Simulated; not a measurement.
## Molecular dynamics of Li$_{2}$SnP$_{2}$O$_{7}$

The input (input.yaml):

```yaml
accuracy: low
crystal:
  lattice:
    - [5.316005, 0.0, 0.0]
    - [-0.031898, 7.727339, 0.0]
    - [-0.166458, -3.522268, 8.102514]
  atoms:
    - { symbol: Li, position: [0.691458, 0.162446, 0.59088] }
    - { symbol: Li, position: [0.698507, 0.135397, 0.998226] }
    - { symbol: Li, position: [0.301493, 0.864603, 0.001774] }
    - { symbol: Li, position: [0.308542, 0.837554, 0.40912] }
    - { symbol: Sn, position: [0.767789, 0.728277, 0.690743] }
    - { symbol: Sn, position: [0.232211, 0.271723, 0.309257] }
    - { symbol: P, position: [0.803873, 0.877943, 0.196404] }
    - { symbol: P, position: [0.774699, 0.558187, 0.291402] }
    - { symbol: P, position: [0.225301, 0.441813, 0.708598] }
    - { symbol: P, position: [0.196127, 0.122057, 0.803596] }
    - { symbol: O, position: [0.969335, 0.665125, 0.437174] }
    - { symbol: O, position: [0.907281, 0.062979, 0.781675] }
    - { symbol: O, position: [0.849155, 0.343599, 0.202318] }
    - { symbol: O, position: [0.807663, 0.645437, 0.1503] }
    - { symbol: O, position: [0.682588, 0.892857, 0.039655] }
    - { symbol: O, position: [0.649515, 0.974374, 0.354752] }
    - { symbol: O, position: [0.501825, 0.41308, 0.650515] }
    - { symbol: O, position: [0.498175, 0.58692, 0.349485] }
    - { symbol: O, position: [0.350485, 0.025626, 0.645248] }
    - { symbol: O, position: [0.317412, 0.107143, 0.960345] }
    - { symbol: O, position: [0.192337, 0.354563, 0.8497] }
    - { symbol: O, position: [0.150845, 0.656401, 0.797682] }
    - { symbol: O, position: [0.092719, 0.937021, 0.218325] }
    - { symbol: O, position: [0.030665, 0.334875, 0.562826] }
basis:
  ecutwfc: 420.0
kpoints:
  mp_grid: { grid: [2, 1, 1] }
hamiltonian:
  xc: pbe
scf:
  occupations: { method: fermi_dirac, width: 0.05 }
  lower_state_search: "off"
md:
  timestep: 1.5
  n_steps: 290
  ensemble: nvt_nose_hoover
  temperature: 1200.0
  initial_velocities: maxwell_boltzmann
  seed: 385657
  nose_hoover: { tau: 200.0, chain_length: 3 }
```

Command:

```bash
$ dft run input.yaml --threads 1 --pin off --max-ram 3072MiB --backend cpu --events-out ev --progress --plain --runs-dir out
```

It starts from an unrelaxed structure (largest force component 1.05 eV/Å).

Output, in part (step lines):

```
md step     0: t =     0.00 fs  T =  1200.0 K  F+E_penalty+E_count = -23850.28558272 eV  E_kin = 3.567576 eV  conserved = -23846.71800675 eV  (9 SCF iters)
md step     1: t =     1.50 fs  T =  1186.1 K  F+E_penalty+E_count = -23850.24364958 eV  E_kin = 3.526238 eV  conserved = -23846.71741225 eV  (9 SCF iters)
md step     2: t =     3.00 fs  T =  1135.9 K  F+E_penalty+E_count = -23850.09303950 eV  E_kin = 3.376966 eV  conserved = -23846.71608089 eV  (9 SCF iters)
md step     3: t =     4.50 fs  T =  1056.4 K  F+E_penalty+E_count = -23849.85474339 eV  E_kin = 3.140654 eV  conserved = -23846.71412330 eV  (9 SCF iters)
md step     4: t =     6.00 fs  T =   958.0 K  F+E_penalty+E_count = -23849.55990038 eV  E_kin = 2.848224 eV  conserved = -23846.71177453 eV  (9 SCF iters)
md step     5: t =     7.50 fs  T =   853.2 K  F+E_penalty+E_count = -23849.24570295 eV  E_kin = 2.536455 eV  conserved = -23846.70946601 eV  (6 SCF iters)
md step     6: t =     9.00 fs  T =   753.8 K  F+E_penalty+E_count = -23848.94849695 eV  E_kin = 2.241164 eV  conserved = -23846.70773354 eV  (4 SCF iters)
md step     7: t =    10.50 fs  T =   669.1 K  F+E_penalty+E_count = -23848.69551583 eV  E_kin = 1.989179 eV  conserved = -23846.70698792 eV  (4 SCF iters)
[... lines left out ...]
md step   290: t =   435.00 fs  T =   994.3 K  F+E_penalty+E_count = -23847.67527090 eV  E_kin = 2.956020 eV  conserved = -23846.70318404 eV  (9 SCF iters)
```

The steps, from the saved trajectory:

```csv
time (fs),T (K),potential energy less start (eV),conserved less start (meV/atom)
0.0,1200,0.000,0.00
13.5,554,1.932,0.40
27.0,592,1.822,0.30
40.5,497,2.129,0.43
54.0,577,1.910,0.37
67.5,748,1.444,0.26
81.0,496,2.236,0.39
94.5,698,1.684,0.29
108.0,748,1.603,0.26
121.5,729,1.736,0.29
135.0,593,2.223,0.39
148.5,614,2.226,0.40
162.0,847,1.622,0.25
175.5,829,1.769,0.29
189.0,709,2.215,0.38
202.5,808,1.991,0.37
216.0,822,2.036,0.50
229.5,776,2.244,0.45
243.0,673,2.612,0.49
256.5,980,1.755,0.28
270.0,907,2.043,0.35
283.5,632,2.918,0.55
297.0,834,2.371,0.53
310.5,841,2.413,0.54
324.0,858,2.418,0.49
337.5,905,2.346,0.47
351.0,762,2.835,0.57
364.5,895,2.500,0.36
378.0,886,2.591,0.35
391.5,838,2.806,0.41
405.0,916,2.650,0.60
418.5,907,2.766,0.65
432.0,1039,2.455,0.48
```

The run went to its last step. The conserved energy stayed within 0.72 meV per atom of its start (net change 0.62 meV per atom), so the integration is sound. The mean temperature of the second half is 29 % below the set value. A run of 0.43 ps of so small a system gives no equilibrium averages. Limits of this set-up: coarse k mesh, low accuracy level.

Mean squared displacements from the first frame to the last, about the centre of mass: Li 0.16 Å², Sn 0.07 Å², P 0.04 Å², O 0.10 Å².

Last frame:

```xyz
24
Lattice="5.3160 0.0000 0.0000 -0.0319 7.7273 0.0000 -0.1665 -3.5223 8.1025" Properties=species:S:1:pos:R:3
Li 3.408 -0.311 4.708
Li 3.672 -2.594 8.012
Li 1.492 6.937 -0.156
Li 1.833 5.117 2.982
Sn 3.753 3.218 5.617
Sn 1.327 0.976 2.782
P 4.211 6.063 1.485
P 4.012 3.285 2.419
P 0.899 0.796 5.629
P 1.172 -1.828 6.332
O 5.079 3.430 3.517
O 5.036 -2.262 6.574
O 4.162 2.033 1.466
O 4.219 4.480 1.255
O 3.658 6.811 0.141
O 3.146 6.372 2.682
O 2.219 1.002 4.937
O 2.591 3.422 3.006
O 1.935 -1.988 4.952
O 1.882 -2.341 7.562
O 1.180 -0.237 6.855
O 0.479 2.017 6.423
O 0.385 6.374 1.540
O -0.061 0.268 4.550
```

Run time: 16 min on 1 thread of Arm Neoverse V1, on a shared host, peak memory 0.59 GiB.
